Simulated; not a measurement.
# ZnBiO: from a guess to a relaxed structure, part 3 of 4

Aim: relax a trial structure of ZnBiO and see where it ends.

DFT PBE, scalar-relativistic, plane waves, PAW.

### Step 4. Final relaxation

The end of the coarse run is made exact in the group found at a tolerance of 0.06 Å and reduced to its primitive cell.

input.yaml

```yaml
crystal:
  lattice:
    - [4.4571920963, 0.0, 0.0]
    - [0.0, 4.4571920963, 0.0]
    - [0.0, 0.0, 5.4076617948]
  atoms:
    - { symbol: Zn, position: [0.0, 0.5, 0.5160655565] }
    - { symbol: Zn, position: [0.5, 0.0, 0.4839344435] }
    - { symbol: Bi, position: [0.5, 0.5, 0.0] }
    - { symbol: Bi, position: [0.0, 0.0, 0.0] }
    - { symbol: O, position: [0.5, 0.5, 0.5] }
    - { symbol: O, position: [0.0, 0.0, 0.5] }
basis:
  ecutwfc: 420
kpoints:
  mp_grid: { grid: [8, 8, 8] }
hamiltonian:
  xc: pbe
scf:
  occupations: { method: gaussian, width: 0.1 }
output:
  forces: true
  stress: true
  eigenvalues: true
  write_density: true
  write_potential: true
  elf: true
  volumetric_format: npy
relax:
  adjacent_minimum: "off"
  f_tol: 0.01
  max_steps: 80
  cell: { stress_tol: 0.05 }
```

Started as:

```
> dft run input.yaml --threads 1 --pin off --max-ram 2560MiB --backend cpu --events-out ev --progress --plain --runs-dir out
```

Standard output:

```text
Warning: RAYON_NUM_THREADS=1 ignored (pool sized by the plan → 1); use --threads N
Engine: dft, x86_64-unknown-linux-gnu
Pseudopotentials: kind: paw
Pseudopotential: Zn, paw, valence charge 12, recommended cutoff 420 eV (normal), Zn.paw
Pseudopotential: Bi, paw, valence charge 15, recommended cutoff 420 eV (normal), Bi.paw
Pseudopotential: O, paw, valence charge 6, recommended cutoff 420 eV (normal), O.paw
Functional definition: PBE
  parameter kappa = 0.804
  parameter beta = 0.06672455060314922
  exchange = pbe_x(kappa = kappa, mu = beta*pi^2/3)
  correlation = pbe_c(beta = beta)
Crystal: 6 atoms, lattice volume = 107.432 Å³
Basis set: ecut = 420 eV, 2091 PW (Γ), exchange–correlation on 60×60×80 points (8 copies of the dense FFT grid, shifted against one another)
Bands: 40, of which v1, the nominal top of the filled ones, is band 33 counted from 1 (32 counted from 0)
Symmetry: 16 space group operations
Space group: P4/nmm (ITA 129), of the structure as read, at distance tolerance 4.8e-5 Å
k-points: 75 of 512
Non-local potential: Zn, projectors of the file, l = 0: 2, l = 1: 2, l = 2: 3, l = 3: 1
Non-local potential: Bi, projectors of the file, l = 0: 2, l = 1: 2, l = 2: 2, l = 3: 2
Non-local potential: O, projectors of the file, l = 0: 2, l = 1: 2, l = 2: 1
PAW form: soft (Blöchl's): semilocal exchange-correlation on the pseudo side does not see the compensation charge
PAW one-centre angular grid: Zn, 590 points (default); XC on 64 Gauss nodes
PAW one-centre angular grid: Bi, 590 points (default); XC on 64 Gauss nodes
PAW one-centre angular grid: O, 110 points (default); XC on 64 Gauss nodes
Initial density: superposition of atomic densities (neutral atoms: chi_scale 0, normalization atom), corrected by the library's trained network
Initial wavefunctions: pseudopotential atomic-orbital guess
Functional: x = pbe(κ = 0.804, μ = 0.2195149727645171), c = pbe(β = 0.06672455060314922)
SCF iter   1: F=—  HF=-32563.597175 eV  |F-HF|=—  |Δ(HF+E_count)|=         —  Δρ=4.14e-3  dr2=4.31e-2  ethr=1.77e-3  ⟨swp⟩=7.3  Hψ=13152  notcnv=0  defer=4
preconditioner: auto → Kerker (q_TF=auto, 2.516 Å⁻¹)  [metal: Δε(μ)=0.051 eV  Ē_g=14.916 eV  σ=0.100 eV  W_gap=0.27  n_scr=28 (ndim 8)  ℏωp=29.1 eV  f_vac=0.000  D(μ)=1.79/eV (n_scr^D=6)]
SCF iter   2: F=—  HF=-32563.590900 eV  |F-HF|=—  |Δ(HF+E_count)|=   6.27e-3  Δρ=2.30e-3  dr2=1.78e-2  ethr=6.53e-5  ⟨swp⟩=1.0  Hψ=3601  notcnv=0  defer=7
SCF iter   3: F=—  HF=-32563.587175 eV  |F-HF|=—  |Δ(HF+E_count)|=   3.73e-3  Δρ=7.88e-4  dr2=2.29e-3  ethr=2.69e-5  ⟨swp⟩=2.0  Hψ=3136  notcnv=0  defer=7
SCF iter   4: F=—  HF=-32563.586665 eV  |F-HF|=—  |Δ(HF+E_count)|=   5.10e-4  Δρ=5.99e-4  dr2=5.63e-4  ethr=3.46e-6  ⟨swp⟩=2.0  Hψ=4365  notcnv=0  defer=7
SCF iter   5: F=—  HF=-32563.586460 eV  |F-HF|=—  |Δ(HF+E_count)|=   2.05e-4  Δρ=2.44e-4  dr2=7.59e-5  ethr=8.53e-7  ⟨swp⟩=2.0  Hψ=4297  notcnv=0  defer=7
SCF iter   6: F=—  HF=-32563.586429 eV  |F-HF|=—  |Δ(HF+E_count)|=   3.15e-5  Δρ=8.25e-5  dr2=1.38e-5  ethr=1.15e-7  ⟨swp⟩=2.0  Hψ=3919  notcnv=0  defer=7
SCF iter   7: F=—  HF=-32563.586428 eV  |F-HF|=—  |Δ(HF+E_count)|=   3.70e-7  Δρ=1.96e-5  dr2=5.27e-7  ethr=2.09e-8  ⟨swp⟩=2.1  Hψ=3639  notcnv=0  defer=7
SCF iter   8: F=-32563.586428 eV  HF=-32563.586428 eV  |F-HF|=2.91e-10  |Δ(HF+E_count)|=   1.29e-7  Δρ=4.31e-6  dr2=2.39e-8  ethr=1.52e-10  ⟨swp⟩=13.4  Hψ=24151  notcnv=0
SCF 1 converged in 8 iterations: F = -32563.586428 eV  dr2 = 2.39e-8
relax step   1: F+E_penalty+E_count = -32563.58642837 eV  Δ(F+E_penalty+E_count) = +0.000e0 eV  max|allowed force component| = 3.469e-3 eV/Å  Δτ_max = 0.0000 Å  P = +0.391 GPa  Ω = 107.432 Å³  (8 SCF iters, dr2 threshold 1.00e-7 eV, accepted)
[... from here on, the SCF cycles and remarks between the steps are left out ...]
relax step   2: F+E_penalty+E_count = -32563.60115978 eV  Δ(F+E_penalty+E_count) = -1.473e-2 eV  max|allowed force component| = 2.945e-3 eV/Å  Δτ_max = 0.0006 Å  P = -1.093 GPa  Ω = 109.711 Å³  energy of the carried Pulay correction = -3.999e-3 eV  (6 SCF iters, dr2 threshold 6.00e-7 eV, accepted)
relax step   3: F+E_penalty+E_count = -32563.68624082 eV  Δ(F+E_penalty+E_count) = -8.508e-2 eV  max|allowed force component| = 1.193e-2 eV/Å  Δτ_max = 0.0004 Å  P = +0.950 GPa  Ω = 108.832 Å³  energy of the carried Pulay correction = -2.573e-3 eV  (9 SCF iters, dr2 threshold 6.00e-7 eV, accepted)
relax step   4: F+E_penalty+E_count = -32563.68967533 eV  Δ(F+E_penalty+E_count) = -3.435e-3 eV  max|allowed force component| = 1.583e-2 eV/Å  Δτ_max = 0.0045 Å  P = +1.362 GPa  Ω = 110.491 Å³  energy of the carried Pulay correction = -5.512e-3 eV  (7 SCF iters, dr2 threshold 6.00e-7 eV, accepted)
relax step   5: F+E_penalty+E_count = -32563.69757996 eV  Δ(F+E_penalty+E_count) = -7.905e-3 eV  max|allowed force component| = 5.941e-3 eV/Å  Δτ_max = 0.0033 Å  P = -0.221 GPa  Ω = 111.865 Å³  energy of the carried Pulay correction = -7.826e-3 eV  (8 SCF iters, dr2 threshold 6.00e-7 eV, accepted)
relax step   6: F+E_penalty+E_count = -32563.69862037 eV  Δ(F+E_penalty+E_count) = -1.040e-3 eV  max|allowed force component| = 7.385e-3 eV/Å  Δτ_max = 0.0001 Å  P = -0.024 GPa  Ω = 111.467 Å³  energy of the carried Pulay correction = -7.146e-3 eV  (6 SCF iters, dr2 threshold 1.57e-7 eV, accepted)
relax step   7: F+E_penalty+E_count = -32563.69875616 eV  Δ(F+E_penalty+E_count) = -1.358e-4 eV  max|allowed force component| = 7.512e-3 eV/Å  Δτ_max = 0.0008 Å  P = -0.001 GPa  Ω = 111.401 Å³  energy of the carried Pulay correction = -7.033e-3 eV  (8 SCF iters, accepted)
relax step   8: F+E_penalty+E_count = -32563.69888896 eV  Δ(F+E_penalty+E_count) = -1.328e-4 eV  max|allowed force component| = 7.422e-3 eV/Å  Δτ_max = 0.0028 Å  P = +0.016 GPa  Ω = 111.347 Å³  energy of the carried Pulay correction = -6.940e-3 eV  (9 SCF iters, accepted)
relax step   9: F+E_penalty+E_count = -32563.69935327 eV  Δ(F+E_penalty+E_count) = -4.643e-4 eV  max|allowed force component| = 5.491e-3 eV/Å  Δτ_max = 0.0173 Å  P = +0.058 GPa  Ω = 111.181 Å³  energy of the carried Pulay correction = -6.657e-3 eV  (10 SCF iters, accepted)
relax step  10: F+E_penalty+E_count = -32563.69933061 eV  Δ(F+E_penalty+E_count) = +2.266e-5 eV  max|allowed force component| = 8.458e-4 eV/Å  Δτ_max = 0.0174 Å  P = -0.001 GPa  Ω = 111.300 Å³  energy of the carried Pulay correction = -6.862e-3 eV  (7 SCF iters, dr2 threshold 2.31e-8 eV, accepted)
relax step  11: F+E_penalty+E_count = -32563.73408026 eV  Δ(F+E_penalty+E_count) = -3.475e-2 eV  max|allowed force component| = 9.998e-4 eV/Å  Δτ_max = 0.0000 Å  P = +0.396 GPa  Ω = 111.300 Å³  stress off target by 1.11e0 GPa  SCF on the basis re-selected at this cell (its energy is not comparable with the rows above)  (9 SCF iters)
relax step  12: F+E_penalty+E_count = -32563.74901047 eV  Δ(F+E_penalty+E_count) = -1.493e-2 eV  max|allowed force component| = 4.850e-3 eV/Å  Δτ_max = 0.0146 Å  P = +0.201 GPa  Ω = 113.252 Å³  energy of the carried Pulay correction = -3.667e-3 eV  (7 SCF iters, dr2 threshold 6.00e-7 eV, accepted)
relax step  13: F+E_penalty+E_count = -32563.75906393 eV  Δ(F+E_penalty+E_count) = -1.005e-2 eV  max|allowed force component| = 4.898e-3 eV/Å  Δτ_max = 0.0481 Å  P = +0.564 GPa  Ω = 115.587 Å³  energy of the carried Pulay correction = -8.018e-3 eV  (8 SCF iters, dr2 threshold 6.00e-7 eV, accepted)
relax step  14: F+E_penalty+E_count = -32563.73925650 eV  Δ(F+E_penalty+E_count) = +1.981e-2 eV  max|allowed force component| = 7.961e-3 eV/Å  Δτ_max = 0.0473 Å  P = -1.780 GPa  Ω = 120.377 Å³  energy of the carried Pulay correction = -1.637e-2 eV  (8 SCF iters, dr2 threshold 6.00e-7 eV, rejected (line search))
relax step  15: F+E_penalty+E_count = -32563.75996683 eV  Δ(F+E_penalty+E_count) = -9.029e-4 eV  max|allowed force component| = 7.389e-3 eV/Å  Δτ_max = 0.0189 Å  P = +0.072 GPa  Ω = 117.047 Å³  energy of the carried Pulay correction = -1.063e-2 eV  (11 SCF iters, accepted)
relax step  16: F+E_penalty+E_count = -32563.75788433 eV  Δ(F+E_penalty+E_count) = +2.082e-3 eV  max|allowed force component| = 3.278e-3 eV/Å  Δτ_max = 0.0681 Å  P = +0.035 GPa  Ω = 118.398 Å³  energy of the carried Pulay correction = -1.305e-2 eV  (9 SCF iters, dr2 threshold 6.84e-8 eV, accepted)
relax step  17: F+E_penalty+E_count = -32563.75940910 eV  Δ(F+E_penalty+E_count) = -1.525e-3 eV  max|allowed force component| = 8.615e-4 eV/Å  Δτ_max = 0.0115 Å  P = -0.011 GPa  Ω = 117.951 Å³  energy of the carried Pulay correction = -1.224e-2 eV  (8 SCF iters, dr2 threshold 6.45e-8 eV, accepted)
relax step  18: F+E_penalty+E_count = -32563.79480050 eV  Δ(F+E_penalty+E_count) = -3.539e-2 eV  max|allowed force component| = 8.859e-4 eV/Å  Δτ_max = 0.0000 Å  P = +0.379 GPa  Ω = 117.951 Å³  stress off target by 9.38e-1 GPa  SCF on the basis re-selected at this cell (its energy is not comparable with the rows above)  (9 SCF iters)
relax step  19: F+E_penalty+E_count = -32563.80780199 eV  Δ(F+E_penalty+E_count) = -1.300e-2 eV  max|allowed force component| = 4.523e-4 eV/Å  Δτ_max = 0.0036 Å  P = +0.254 GPa  Ω = 120.713 Å³  energy of the carried Pulay correction = -5.340e-3 eV  (8 SCF iters, dr2 threshold 6.00e-7 eV, accepted)
relax step  20: F+E_penalty+E_count = -32563.80670393 eV  Δ(F+E_penalty+E_count) = +1.098e-3 eV  max|allowed force component| = 6.340e-4 eV/Å  Δτ_max = 0.0028 Å  P = +0.443 GPa  Ω = 124.190 Å³  energy of the carried Pulay correction = -1.334e-2 eV  (7 SCF iters, dr2 threshold 6.00e-7 eV, accepted)
relax step  21: F+E_penalty+E_count = -32563.80614246 eV  Δ(F+E_penalty+E_count) = +5.615e-4 eV  max|allowed force component| = 8.065e-3 eV/Å  Δτ_max = 0.0154 Å  P = -0.344 GPa  Ω = 124.675 Å³  energy of the carried Pulay correction = -1.459e-2 eV  (7 SCF iters, dr2 threshold 6.00e-7 eV, accepted)
relax step  22: F+E_penalty+E_count = -32563.80809107 eV  Δ(F+E_penalty+E_count) = -1.949e-3 eV  max|allowed force component| = 1.488e-3 eV/Å  Δτ_max = 0.0115 Å  P = +0.006 GPa  Ω = 124.216 Å³  energy of the carried Pulay correction = -1.341e-2 eV  (7 SCF iters, dr2 threshold 5.80e-7 eV, accepted)
relax step  23: F+E_penalty+E_count = -32563.82863656 eV  Δ(F+E_penalty+E_count) = -2.055e-2 eV  max|allowed force component| = 1.379e-3 eV/Å  Δτ_max = 0.0000 Å  P = +0.090 GPa  Ω = 124.216 Å³  stress off target by 3.48e-1 GPa  SCF on the basis re-selected at this cell (its energy is not comparable with the rows above)  (10 SCF iters)
relax step  24: F+E_penalty+E_count = -32563.82892466 eV  Δ(F+E_penalty+E_count) = -2.881e-4 eV  max|allowed force component| = 4.981e-4 eV/Å  Δτ_max = 0.0032 Å  P = +0.074 GPa  Ω = 125.190 Å³  energy of the carried Pulay correction = -1.699e-3 eV  (7 SCF iters, dr2 threshold 3.03e-7 eV, accepted)
relax step  25: F+E_penalty+E_count = -32563.82713527 eV  Δ(F+E_penalty+E_count) = +1.789e-3 eV  max|allowed force component| = 1.862e-3 eV/Å  Δτ_max = 0.0019 Å  P = +0.012 GPa  Ω = 126.773 Å³  energy of the carried Pulay correction = -4.660e-3 eV  (7 SCF iters, dr2 threshold 1.16e-7 eV, accepted)
relax step  26: F+E_penalty+E_count = -32563.83238613 eV  Δ(F+E_penalty+E_count) = -5.251e-3 eV  max|allowed force component| = 1.780e-3 eV/Å  Δτ_max = 0.0000 Å  P = +0.024 GPa  Ω = 126.773 Å³  stress off target by 7.70e-2 GPa  SCF on the basis re-selected at this cell (its energy is not comparable with the rows above)  (9 SCF iters)
relax step  27: F+E_penalty+E_count = -32563.83156041 eV  Δ(F+E_penalty+E_count) = +8.257e-4 eV  max|allowed force component| = 1.303e-3 eV/Å  Δτ_max = 0.0008 Å  P = -0.003 GPa  Ω = 127.362 Å³  energy of the carried Pulay correction = -1.000e-3 eV  (8 SCF iters, dr2 threshold 1.48e-8 eV, accepted)
relax step  28: F+E_penalty+E_count = -32563.83260606 eV  Δ(F+E_penalty+E_count) = -1.046e-3 eV  max|allowed force component| = 1.301e-3 eV/Å  Δτ_max = 0.0000 Å  P = -0.002 GPa  Ω = 127.362 Å³  stress off target by 2.19e-2 GPa  SCF on the basis re-selected at this cell (its energy is not comparable with the rows above)  (8 SCF iters)
basis re-selected at this cell: Δ(F+E_penalty+E_count) = -1.046e-3 eV, ΔP = +0.001 GPa vs the last step (what re-selecting the basis moved, of the pressure what is left beyond the Pulay correction that the steps carried, after the strain that the cell walked since its last selection, with what the two solves' SCF thresholds leave and, on support functions, any second-order correction that the steps lacked; it is no measure of the basis error at this ecutwfc). This SCF's stress stands 2.19e-2 GPa from its target on what of the cell is left free (relax.cell.stress_tol is 5.00e-2 GPa) and its largest allowed force component is 1.30e-3 eV/Å (relax.f_tol is 1.00e-2 eV/Å): within both
SCF converged after 8 iterations
Free energy (F): -32563.832606 eV
Harris-Foulkes:  -32563.832606 eV  (|F-HF|=0.00e0)
Internal energy: -32563.828734 eV  (E = F + TS)
E sigma→0 (E₀):  -32563.830670 eV
Entropy (-TS):   -0.003872 eV (-0.645 meV/atom)
Fermi energy:    8.280176 eV
--- Per-component energies (eV) ---
  E_band       = -208.419566
  E_kinetic    = 1212.041460
  E_local      = -7869.051942  (includes V_loc(G=0)·N_el)
  E_nonlocal   = 2454.332904
  E_hartree    = 3011.365873
  E_xc         = -719.905132
  E_vxc        = -574.834777  (∫ρ·V_xc dr)
  E_paw        = -25307.645608  (= ΣΔE_a)
  E_vpaw       = -1453.642079  (= ΣTr[D̂ρ^β])
  E_aug_tail   = 0.003086  (compensation charges beyond the density's cutoff)
  E_ewald      = -5344.969376
  E_smearing   = -0.003872  (= −TS)
  E_closure    = -0.000000  (closes the sum)
  Σ components = -32563.832606   (vs F -32563.832606, Δ=0.00e0)
--- Forces (eV/Å), atoms counted from 1 ---
  atom   1  Zn     0.00000000     0.00000000    -0.00130060
  atom   2  Zn     0.00000000     0.00000000     0.00130060
  atom   3  Bi     0.00000000     0.00000000    -0.00000000
  atom   4  Bi     0.00000000     0.00000000    -0.00000000
  atom   5  O      0.00000000     0.00000000    -0.00000000
  atom   6  O      0.00000000     0.00000000     0.00000000
  max |Σ_I F_I| component: 8.13e-20 eV/Å
--- Stress (GPa, compression-positive) ---
       -0.013417       0.000000       0.000000
        0.000000      -0.013417       0.000000
        0.000000       0.000000       0.021935
  P = ⅓ Tr σ = -0.0016 GPa (-0.016 kbar)
--- Band table (eV; the first three rows and the last of 75) ---
  k-point 0: bands = ["-15.2108", "-14.9309", "-14.8420", "-14.7230", "-14.7230", "-14.5228", "-14.5228", "-14.4714", "-14.4569", "-14.2333", "-10.0501", "-9.1584", "-5.1768", "1.0016", "1.7696", "1.8839", "1.8839", "1.9603", "1.9970", "2.0905", "2.0905", "2.3112", "2.5439", "2.8396", "3.1889", "3.1889", "3.5888", "5.5265", "5.5265", "5.5345", "5.5345", "6.1636", "6.5003", "7.9883", "10.2132", "11.2702", "12.5136", "13.8506", "13.8506", "14.1505"]
[... 3 lines left out ...]
--- Relaxed structure (23 steps of the walk, 22 accepted, 5 SCFs on fresh bases) ---
  F+E_penalty+E_count = -32563.83260606 eV   max|allowed force component| = 1.301e-3 eV/Å   (the final SCF, on the basis selected at the relaxed cell)
  cell:  # Å, volume = 127.3624 Å³
    - [4.199165719870433, -3.950079385745556e-34, 0.0]
    - [-2.911772804349581e-33, 4.199165719870433, 0.0]
    - [0.0, 0.0, 7.222958341342535]
  atoms:
    - { symbol: Zn, position: [6.209078436586339e-36, 0.5, 0.5003347679683167] }
    - { symbol: Zn, position: [0.5, 1.8118236808444683e-36, 0.4996652320316832] }
    - { symbol: Bi, position: [0.5, 0.5, 1.6707809117672906e-21] }
    - { symbol: Bi, position: [-4.635490669137727e-36, -4.826255219716693e-37, 1.6707809117674604e-21] }
    - { symbol: O, position: [0.5, 0.5, 0.5] }
    - { symbol: O, position: [7.016091604473392e-36, 1.5955652502342067e-36, 0.5] }
```

Run time: 9.1 min. Hardware: 1 thread of Intel Xeon at 2.60GHz (Ice Lake), shared host; peak memory 0.66 GiB.

The steps of the relaxation:

```csv
step,E - E(step 1) (eV/cell),largest force component (eV/Å),pressure (GPa),volume (Å³)
1,0.0000,0.0035,0.39,107.43
2,-0.0147,0.0029,-1.09,109.71
3,-0.0998,0.0119,0.95,108.83
4,-0.1032,0.0158,1.36,110.49
5,-0.1112,0.0059,-0.22,111.87
6,-0.1122,0.0074,-0.02,111.47
7,-0.1123,0.0075,0.00,111.40
8,-0.1125,0.0074,0.02,111.35
9,-0.1129,0.0055,0.06,111.18
10,-0.1129,0.0008,0.00,111.30
11,-0.1477,0.0010,0.40,111.30
12,-0.1626,0.0049,0.20,113.25
13,-0.1726,0.0049,0.56,115.59
14,-0.1528,0.0080,-1.78,120.38
15,-0.1735,0.0074,0.07,117.05
16,-0.1715,0.0033,0.03,118.40
17,-0.1730,0.0009,-0.01,117.95
18,-0.2084,0.0009,0.38,117.95
19,-0.2214,0.0005,0.25,120.71
20,-0.2203,0.0006,0.44,124.19
21,-0.2197,0.0081,-0.34,124.67
22,-0.2217,0.0015,0.01,124.22
23,-0.2422,0.0014,0.09,124.22
24,-0.2425,0.0005,0.07,125.19
25,-0.2407,0.0019,0.01,126.77
26,-0.2460,0.0018,0.02,126.77
27,-0.2451,0.0013,0.00,127.36
28,-0.2462,0.0013,0.00,127.36
```

Step 1 is the start. Steps 11, 18, 23, 26, 28 each repeat the geometry before them on a plane-wave basis chosen anew, so the energy can jump there without any move. Step 14 was tried and not accepted. The walk judges its steps with a correction for the finite basis (Pulay term) that this column leaves out, so accepted steps can climb here and lower ones be refused.

|  | before | after | change |
| --- | --- | --- | --- |
| a (Å) | 4.457 | 4.199 | -5.8 % |
| b (Å) | 4.457 | 4.199 | -5.8 % |
| c (Å) | 5.408 | 7.223 | +33.6 % |
| volume (Å³/atom) | 17.91 | 21.23 | +18.6 % |
| shortest distance (Å) | 2.230 | 2.100 | -5.9 % |
| space group (0.01 Å) | P4/nmm | P4/mmm | changed |

The end holds layers, chains or molecules that no bond joins, and this functional has no dispersion term, so the space between them comes out too large.

Forces and stress were held to the start's 16 operations: a distortion of lower symmetry was not tested.

Density in a lattice plane of the grid's cell (edges 4.20 and 7.22 Å, at 0.000 of the third edge), which holds Zn and Bi and O.

Ten even steps from '0' (0.02 e/Å³) to '9' (37.34 e/Å³):
```
11000000000001
00000000000000
00000000000000
00000000000000
00000000000000
00000000000000
00000000000000
00000000000000
10000013100000
21000049400001
10000013100000
00000000000000
00000000000000
00000000000000
00000000000000
00000000000000
00000000000000
00000000000000
11000000000001
21100000000011
```
Columns run along the first of these edges and rows up along the second, over one cell in 14 and 20 even steps from the bottom left corner. Atoms in the plane (fractional): Zn at (0.50, 0.50), Bi at (1.00, 0.00), O at (0.00, 0.50).

ELF in the same plane.

Ten even steps from '0' (0.00) to '9' (0.82):
```
11454311134541
44554311134554
55554211124555
54432100012344
11110000000111
10000000000000
65311111111135
99731111111379
89951100011599
37951000001597
89951100011599
99731111111379
65311111111135
10000000000000
11110000000111
54432100012344
55554211124555
44554311134554
11454311134541
51354311134531
```
Columns run along the first of these edges and rows up along the second, over one cell in 14 and 20 even steps from the bottom left corner. Atoms in the plane (fractional): Zn at (0.50, 0.50), Bi at (1.00, 0.00), O at (0.00, 0.50).

Both are smooth fields of the valence electrons: close to the nuclei they are not physical.

Outside the cores ELF peaks at 0.84 beside O, off the lines to its neighbours, 0.7 Å from O; 0.84 in the shell around O, 0.7 Å from O; 0.46 beside Bi, off the lines to its neighbours, 1.4 Å from Bi.

(Continued in part 4 of 4.)
